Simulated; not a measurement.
# CoF (septet): one geometry, many settings, part 2 of 2

Gaussian basis; the settings change from run to run.

### 4 CCSD(T) on ROHF/def2-SVP

Contents of in.yaml:

```yaml
crystal:
  periodic: [false, false, false]
  atoms:
    - {symbol: Co, position_ang: [0.000000, 0.000000, 0.000000]}
    - {symbol: F, position_ang: [0.000000, 0.000000, 1.775600]}
basis:
  gaussian: {orbitals: def2-SVP}
magnetization: {spin_polarized: false, initial_magnetization: 6}
hamiltonian: {pseudopotentials: {relativity: none}}
correlation: {method: ccsd_t, electrons: outside_noble_gas}
```

Run with:

```bash
> dft run in.yaml --threads 1 --pin off --events-out ev --progress --plain --max-ram 2393MiB
```

The program printed:

```text
Functional definition: HF
  name "HF"
  cite "Fock, Z. Phys. 61, 126 (1930) doi:10.1007/BF01340294"
  parent pbe
  exchange = exact_x
  correlation = 0
462 factors; integrals over basis functions are off by at most 5.9e-4 eV
mean field evaluation 1: about -40273.6720 eV, gradient 4.8e1 eV
mean field evaluation 2: about -40273.8267 eV, gradient 4.8e1 eV
mean field evaluation 4: about -40275.1714 eV, gradient 4.4e1 eV
mean field evaluation 8: about -40275.0128 eV, gradient 3.5e1 eV
mean field evaluation 16: about -40279.5756 eV, gradient 7.4e-2 eV
mean field evaluation 32: about -40273.3482 eV, gradient 5.8e1 eV
mean field evaluation 64: about -40282.7439 eV, gradient 1.9e-1 eV
mean field evaluation 96: about -40274.1179 eV, gradient 5.5e1 eV
mean field evaluation 128: about -40273.9165 eV, gradient 5.5e1 eV
mean field evaluation 160: about -40281.2690 eV, gradient 1.6e-5 eV
mean field evaluation 192: about -40281.4856 eV, gradient 2.8e-5 eV
mean field evaluation 224: about -40281.2690 eV, gradient 1.8e-6 eV
mean field evaluation 256: about -40281.3825 eV, gradient 2.8e0 eV
mean field evaluation 288: about -40281.5838 eV, gradient 1.1e0 eV
mean field evaluation 320: about -40281.6681 eV, gradient 4.9e-2 eV
mean field evaluation 352: about -40281.2978 eV, gradient 4.3e-1 eV
mean field evaluation 384: about -40281.0869 eV, gradient 4.1e-1 eV
mean field evaluation 416: about -40281.0382 eV, gradient 1.0e0 eV
mean field evaluation 448: about -40280.8712 eV, gradient 2.8e-1 eV
mean field evaluation 480: about -40281.3636 eV, gradient 1.6e0 eV
mean field evaluation 512: about -40279.8437 eV, gradient 1.8e0 eV
mean field evaluation 544: about -40282.6652 eV, gradient 2.7e-1 eV
mean field evaluation 576: about -40282.6950 eV, gradient 6.7e-1 eV
mean field evaluation 608: about -40282.6989 eV, gradient 8.5e-7 eV
mean field evaluation 640: about -40282.7298 eV, gradient 8.8e-1 eV
mean field evaluation 672: about -40281.1251 eV, gradient 2.4e0 eV
mean field evaluation 704: about -40281.0666 eV, gradient 3.0e-5 eV
mean field evaluation 736: about -40280.9611 eV, gradient 3.0e-3 eV
mean field evaluation 768: about -40281.1975 eV, gradient 5.5e-1 eV
mean field evaluation 800: about -40279.1863 eV, gradient 5.6e0 eV
mean field evaluation 832: about -40282.6989 eV, gradient 3.6e-4 eV
mean field evaluation 864: about -40282.5311 eV, gradient 1.8e-1 eV
mean field evaluation 896: about -40282.1864 eV, gradient 8.9e-2 eV
mean field evaluation 928: about -40282.3187 eV, gradient 1.4e0 eV
mean field evaluation 960: about -40279.5619 eV, gradient 7.1e-1 eV
mean field evaluation 992: about -40278.8855 eV, gradient 2.3e1 eV
mean field evaluation 1024: about -40280.1457 eV, gradient 1.2e-2 eV
mean field evaluation 1056: about -40281.0666 eV, gradient 1.2e-2 eV
mean field evaluation 1088: about -40281.2690 eV, gradient 5.6e-3 eV
mean field evaluation 1120: about -40280.9611 eV, gradient 1.6e-2 eV
mean field evaluation 1152: about -40280.9964 eV, gradient 1.0e-2 eV
mean field evaluation 1184: about -40280.8098 eV, gradient 1.7e-2 eV
mean field evaluation 1216: about -40280.8500 eV, gradient 1.2e-2 eV
mean field evaluation 1248: about -40280.7777 eV, gradient 6.2e-1 eV
mean field evaluation 1280: about -40280.7149 eV, gradient 2.0e0 eV
mean field evaluation 1312: about -40280.9545 eV, gradient 2.4e0 eV
mean field evaluation 1344: about -40280.1303 eV, gradient 8.9e-1 eV
mean field evaluation 1376: about -40280.8488 eV, gradient 9.7e-1 eV
mean field evaluation 1408: about -40280.7900 eV, gradient 1.1e0 eV
mean field evaluation 1440: about -40280.7450 eV, gradient 1.5e0 eV
mean field evaluation 1472: about -40280.5173 eV, gradient 2.7e-2 eV
mean field evaluation 1504: about -40281.1416 eV, gradient 8.6e-3 eV
mean field evaluation 1536: about -40281.4490 eV, gradient 1.2e0 eV
mean field evaluation 1568: about -40281.2876 eV, gradient 5.5e0 eV
mean field evaluation 1600: about -40281.2890 eV, gradient 5.1e0 eV
mean field evaluation 1632: about -40281.2239 eV, gradient 4.5e-1 eV
mean field evaluation 1664: about -40281.0666 eV, gradient 8.4e-4 eV
mean field evaluation 1696: about -40280.7928 eV, gradient 1.7e0 eV
mean field evaluation 1728: about -40280.6525 eV, gradient 1.7e0 eV
mean field evaluation 1760: about -40276.7352 eV, gradient 2.2e1 eV
mean field evaluation 1792: about -40280.7505 eV, gradient 6.4e-1 eV
mean field evaluation 1824: about -40280.1291 eV, gradient 1.4e0 eV
mean field evaluation 1856: about -40280.6970 eV, gradient 2.2e0 eV
mean field evaluation 1888: about -40280.9022 eV, gradient 1.5e0 eV
mean field evaluation 1920: about -40280.9051 eV, gradient 1.8e0 eV
mean field evaluation 1952: about -40280.8498 eV, gradient 6.1e-2 eV
mean field evaluation 1984: about -40279.8543 eV, gradient 1.4e1 eV
mean field evaluation 2016: about -40281.2690 eV, gradient 2.2e-3 eV
mean field evaluation 2048: about -40281.2245 eV, gradient 1.7e-1 eV
mean field evaluation 2080: about -40281.0937 eV, gradient 2.2e-2 eV
mean field evaluation 2112: about -40281.0666 eV, gradient 8.1e-4 eV
mean field evaluation 2144: about -40281.2436 eV, gradient 1.3e0 eV
mean field evaluation 2176: about -40281.2048 eV, gradient 7.3e-1 eV
mean field evaluation 2208: about -40280.8460 eV, gradient 2.0e-1 eV
mean field evaluation 2240: about -40280.7540 eV, gradient 1.5e0 eV
mean field evaluation 2272: about -40280.7226 eV, gradient 2.3e0 eV
mean field evaluation 2304: about -40280.7848 eV, gradient 1.1e0 eV
mean field evaluation 2336: about -40280.1338 eV, gradient 6.8e-4 eV
mean field evaluation 2368: about -40280.1457 eV, gradient 2.9e-3 eV
mean field evaluation 2400: about -40280.1457 eV, gradient 7.3e-3 eV
mean field evaluation 2432: about -40280.6217 eV, gradient 1.5e1 eV
mean field evaluation 2464: about -40281.2245 eV, gradient 7.8e-4 eV
mean field evaluation 2496: about -40281.2690 eV, gradient 2.7e-4 eV
mean field evaluation 2528: about -40281.4855 eV, gradient 5.2e-2 eV
mean field evaluation 2560: about -40281.6560 eV, gradient 9.1e-2 eV
mean field evaluation 2592: about -40281.0937 eV, gradient 1.8e-2 eV
mean field evaluation 2624: about -40280.5173 eV, gradient 3.6e-3 eV
mean field evaluation 2656: about -40281.1416 eV, gradient 2.2e-3 eV
mean field evaluation 2688: about -40281.2245 eV, gradient 4.2e-4 eV
mean field evaluation 2720: about -40280.9611 eV, gradient 3.9e-2 eV
mean field evaluation 2752: about -40280.4709 eV, gradient 1.6e0 eV
mean field evaluation 2784: about -40280.7658 eV, gradient 1.4e0 eV
mean field evaluation 2816: about -40280.7087 eV, gradient 2.0e0 eV
mean field evaluation 2848: about -40280.6436 eV, gradient 1.8e0 eV
mean field evaluation 2880: about -40280.7707 eV, gradient 8.7e-2 eV
mean field evaluation 2912: about -40280.9497 eV, gradient 5.7e0 eV
mean field evaluation 2944: about -40281.3865 eV, gradient 1.4e-3 eV
mean field evaluation 2976: about -40281.0664 eV, gradient 1.6e-1 eV
mean field evaluation 3008: about -40281.2685 eV, gradient 6.7e-2 eV
mean field evaluation 3040: about -40281.4761 eV, gradient 2.1e0 eV
mean field evaluation 3072: about -40281.3772 eV, gradient 1.9e0 eV
mean field evaluation 3104: about -40280.9335 eV, gradient 1.2e0 eV
mean field evaluation 3136: about -40278.9593 eV, gradient 1.4e1 eV
mean field evaluation 3168: about -40280.5101 eV, gradient 1.8e0 eV
mean field evaluation 3200: about -40280.8098 eV, gradient 8.5e-4 eV
mean field evaluation 3232: about -40280.1338 eV, gradient 5.0e-3 eV
mean field evaluation 3264: about -40277.4691 eV, gradient 1.7e1 eV
mean field evaluation 3296: about -40280.1457 eV, gradient 3.6e-2 eV
mean field evaluation 3328: about -40281.1044 eV, gradient 1.4e0 eV
mean field evaluation 3360: about -40281.3865 eV, gradient 6.7e-2 eV
mean field evaluation 3392: about -40281.6395 eV, gradient 7.4e-1 eV
mean field evaluation 3424: about -40281.1664 eV, gradient 1.0e0 eV
mean field evaluation 3456: about -40281.3813 eV, gradient 7.3e-1 eV
mean field evaluation 3488: about -40281.2245 eV, gradient 2.2e-2 eV
mean field evaluation 3520: about -40281.3209 eV, gradient 9.6e-4 eV
mean field evaluation 3552: about -40280.5957 eV, gradient 1.9e0 eV
mean field evaluation 3584: about -40280.5750 eV, gradient 3.9e0 eV
mean field evaluation 3616: about -40280.7210 eV, gradient 2.5e0 eV
mean field evaluation 3648: about -40280.1457 eV, gradient 5.8e-3 eV
mean field evaluation 3680: about -40281.3207 eV, gradient 2.5e-1 eV
mean field evaluation 3712: about -40280.7695 eV, gradient 2.4e-1 eV
mean field evaluation 3744: about -40281.0931 eV, gradient 2.9e-1 eV
mean field evaluation 3776: about -40280.1473 eV, gradient 1.4e1 eV
mean field evaluation 3808: about -40281.3312 eV, gradient 4.9e0 eV
mean field evaluation 3840: about -40281.2630 eV, gradient 1.7e0 eV
mean field evaluation 3872: about -40281.2245 eV, gradient 1.3e-2 eV
mean field evaluation 3904: about -40281.6540 eV, gradient 1.7e-1 eV
mean field evaluation 3936: about -40281.3209 eV, gradient 3.3e-2 eV
mean field evaluation 3968: about -40281.1415 eV, gradient 7.0e-2 eV
mean field evaluation 4000: about -40281.3105 eV, gradient 1.3e0 eV
mean field evaluation 4032: about -40280.8050 eV, gradient 6.6e-1 eV
mean field evaluation 4064: about -40280.1446 eV, gradient 7.0e-1 eV
mean field evaluation 4096: about -40281.0937 eV, gradient 1.1e-2 eV
mean field evaluation 4128: about -40281.4856 eV, gradient 1.3e-2 eV
mean field evaluation 4160: about -40280.7426 eV, gradient 2.0e0 eV
mean field evaluation 4192: about -40279.5253 eV, gradient 1.7e1 eV
mean field evaluation 4224: about -40280.7079 eV, gradient 1.5e0 eV
mean field evaluation 4256: about -40280.8500 eV, gradient 1.7e-4 eV
mean field evaluation 4288: about -40280.9611 eV, gradient 2.4e-4 eV
mean field evaluation 4320: about -40281.2533 eV, gradient 3.7e-1 eV
mean field evaluation 4352: about -40280.9145 eV, gradient 1.5e0 eV
mean field evaluation 4384: about -40281.0667 eV, gradient 1.0e0 eV
mean field evaluation 4416: about -40279.8081 eV, gradient 5.3e-4 eV
mean field evaluation 4448: about -40281.3145 eV, gradient 9.2e-1 eV
mean field evaluation 4480: about -40280.5173 eV, gradient 1.9e-3 eV
mean field evaluation 4512: about -40281.0937 eV, gradient 5.4e-4 eV
mean field evaluation 4544: about -40280.6600 eV, gradient 1.2e1 eV
mean field evaluation 4576: about -40280.8098 eV, gradient 9.6e-4 eV
mean field evaluation 4608: about -40280.8500 eV, gradient 6.2e-3 eV
mean field evaluation 4640: about -40280.9856 eV, gradient 1.9e0 eV
mean field evaluation 4672: about -40280.8500 eV, gradient 7.0e-4 eV
mean field evaluation 4704: about -40280.4112 eV, gradient 2.0e0 eV
mean field evaluation 4736: about -40281.0541 eV, gradient 1.1e0 eV
mean field evaluation 4768: about -40281.0328 eV, gradient 3.5e0 eV
mean field evaluation 4800: about -40280.7032 eV, gradient 2.5e0 eV
mean field evaluation 4832: about -40280.1338 eV, gradient 1.5e1 eV
mean field evaluation 4864: about -40279.8015 eV, gradient 1.7e1 eV
mean field evaluation 4896: about -40276.1355 eV, gradient 1.5e1 eV
mean field evaluation 4928: about -40280.1665 eV, gradient 1.4e1 eV
mean field evaluation 4960: about -40282.1981 eV, gradient 9.6e-1 eV
mean field evaluation 4992: about -40280.5264 eV, gradient 6.4e-1 eV
mean field -40282.75858153 eV, -1480.3640732367 hartree, gradient 1.7e-6 eV, S^2 12.000000; 51 other end points of the search recorded, 0 dependent functions left out
mean field evaluation 5024: about -40279.7423 eV, gradient 4.1e-2 eV
mean field evaluation 5056: about -40282.9006 eV, gradient 2.5e-4 eV
mean field evaluation 5088: about -40282.8360 eV, gradient 3.3e-1 eV
mean field evaluation 5120: about -40280.2196 eV, gradient 3.5e0 eV
mean field evaluation 5152: about -40282.8578 eV, gradient 5.1e-1 eV
mean field evaluation 5184: about -40282.8372 eV, gradient 2.9e-4 eV
mean field evaluation 5216: about -40282.7077 eV, gradient 2.6e0 eV
mean field evaluation 5248: about -40282.8372 eV, gradient 1.4e-4 eV
mean field evaluation 5280: about -40281.6299 eV, gradient 4.6e-1 eV
determinant -40282.75858153 eV, -1480.3640732367 hartree, with singles and doubles -40291.27570509 eV, -1480.6770717545 hartree
determinant -40282.69890860 eV, -1480.3618802972 hartree, with singles and doubles -40291.23934223 eV, -1480.6757354442 hartree
determinant -40282.53167916 eV, -1480.3557347285 hartree, with singles and doubles -40290.89708192 eV, -1480.6631576097 hartree
determinant -40282.18652736 eV, -1480.3430506339 hartree, with singles and doubles -40290.57408503 eV, -1480.6512876928 hartree
determinant -40281.78253128 eV, -1480.3282040516 hartree, with singles and doubles -40290.05066020 eV, -1480.6320521851 hartree
determinant -40281.66831988 eV, -1480.3240068602 hartree, with singles and doubles -40290.77381940 eV, -1480.6586277957 hartree
determinant -40281.65620015 eV, -1480.3235614683 hartree, with singles and doubles -40290.87022761 eV, -1480.6621707321 hartree
determinant -40281.64815133 eV, -1480.3232656797 hartree, with singles and doubles -40290.47242934 eV, -1480.6475519152 hartree
determinant -40281.48558057 eV, -1480.3172913142 hartree, with singles and doubles -40290.71943468 eV, -1480.6566291940 hartree
determinant -40281.38650412 eV, -1480.3136503220 hartree, with singles and doubles -40290.63932613 eV, -1480.6536852592 hartree
determinant -40281.34300628 eV, -1480.3120518059 hartree, with singles and doubles -40291.01552128 eV, -1480.6675101760 hartree
determinant -40281.32093579 eV, -1480.3112407301 hartree, with singles and doubles -40290.80970316 eV, -1480.6599464993 hartree
determinant -40281.26895275 eV, -1480.3093303888 hartree, with singles and doubles -40289.03597375 eV, -1480.5947631458 hartree
determinant -40281.22454226 eV, -1480.3076983334 hartree, with singles and doubles -40290.34893064 eV, -1480.6430134215 hartree
determinant -40281.14158816 eV, -1480.3046498263 hartree, with singles and doubles -40288.91206460 eV, -1480.5902095685 hartree
determinant -40281.09366929 eV, -1480.3028888403 hartree, with singles and doubles -40290.72616369 eV, -1480.6568764805 hartree
determinant -40281.06657389 eV, -1480.3018931029 hartree, with singles and doubles -40289.01171232 eV, -1480.5938715549 hartree
determinant -40280.99635216 eV, -1480.2993125019 hartree, with singles and doubles -40288.78480379 eV, -1480.5855328203 hartree
determinant -40280.96109761 eV, -1480.2980169210 hartree, with singles and doubles -40288.75382085 eV, -1480.5843942179 hartree
determinant -40280.84997134 eV, -1480.2939331060 hartree, with singles and doubles -40288.63132714 eV, -1480.5798926574 hartree
determinant -40280.80981458 eV, -1480.2924573724 hartree, with singles and doubles -40288.59201017 eV, -1480.5784477852 hartree
determinant -40280.77069386 eV, -1480.2910197125 hartree, with singles and doubles -40290.12934563 eV, -1480.6349438212 hartree
determinant -40280.51730521 eV, -1480.2817078510 hartree, with singles and doubles -40288.49424825 eV, -1480.5748551010 hartree
determinant -40280.14569383 eV, -1480.2680513848 hartree, with singles and doubles -40288.01306994 eV, -1480.5571721243 hartree
determinant -40280.13382685 eV, -1480.2676152812 hartree, with singles and doubles -40288.03528738 eV, -1480.5579886002 hartree
determinant -40279.80812094 eV, -1480.2556458101 hartree, with singles and doubles -40287.95171399 eV, -1480.5549173348 hartree
determinant -40279.73763765 eV, -1480.2530555970 hartree, with singles and doubles -40287.67467265 eV, -1480.5447362531 hartree
determinant -40279.57560782 eV, -1480.2471011106 hartree, with singles and doubles -40288.48757886 eV, -1480.5746100055 hartree
determinant -40282.75858153 eV, -1480.3640732367 hartree, with singles and doubles -40291.30043385 eV, -1480.6779805198 hartree
determinant -40282.69890860 eV, -1480.3618802972 hartree, with singles and doubles -40291.26905582 eV, -1480.6768273983 hartree
determinant -40282.53167916 eV, -1480.3557347285 hartree, with singles and doubles -40290.93663252 eV, -1480.6646110674 hartree
determinant -40281.66831988 eV, -1480.3240068602 hartree, with singles and doubles -40291.04481809 eV, -1480.6685868137 hartree
determinant -40281.65620015 eV, -1480.3235614683 hartree, with singles and doubles -40291.07278204 eV, -1480.6696144701 hartree
determinant -40281.34300628 eV, -1480.3120518059 hartree, with singles and doubles -40291.16883247 eV, -1480.6731442583 hartree
determinant -40281.32093579 eV, -1480.3112407301 hartree, with singles and doubles -40291.08312498 eV, -1480.6699945659 hartree
determinant -40281.09366929 eV, -1480.3028888403 hartree, with singles and doubles -40291.07726838 eV, -1480.6697793399 hartree
10 core orbitals not correlated: weight in the atoms' cores, before any rotation towards them, 1.000 or more for the frozen orbitals, at most 0.000 for the correlated occupied ones
reference -40282.75858153 eV, -1480.3640732367 hartree; 11, 5 occupied and 24, 30 virtual orbitals, 462 factors
second order -7.93944518 eV of doubles, -0.05436077 eV of singles
cycle   1  -8.54185117 eV  change    1.2e-6 eV  update   5.3e-6
perturbative correction -0.31368676 eV, -0.0115277759 hartree
Total energy: -40291.61411946 eV, -1480.6895082533 hartree
```

Wall time 43 s (1 thread of Arm Neoverse V2, shared host).

From the report: correlation -8.8555 eV; T1 0.059; largest double amplitude 0.05.

### 5 All runs side by side

```csv
level,correlated,functions,energy (eV),time
HF/def2-SVP,,45,-40282.7586,3.7 s
"CASSCF(10,8)/def2-SVP",,45,-40282.9882,25 s
CCSD(T) on ROHF/def2-SVP,outside noble gas,45,-40291.6141,43 s
```

### 6 What came out

This closing draws on all 2 parts.

```
quantity                           value
    runs                               3
quickest              HF/def2-SVP, 3.7 s
 slowest  CCSD(T) on ROHF/def2-SVP, 43 s
```

Total energies in different bases, with other cores or another treatment of relativity can't be set against each other. CCSD(T) on ROHF/def2-SVP took 12 times as long as HF/def2-SVP; the jobs differ in more than the method.
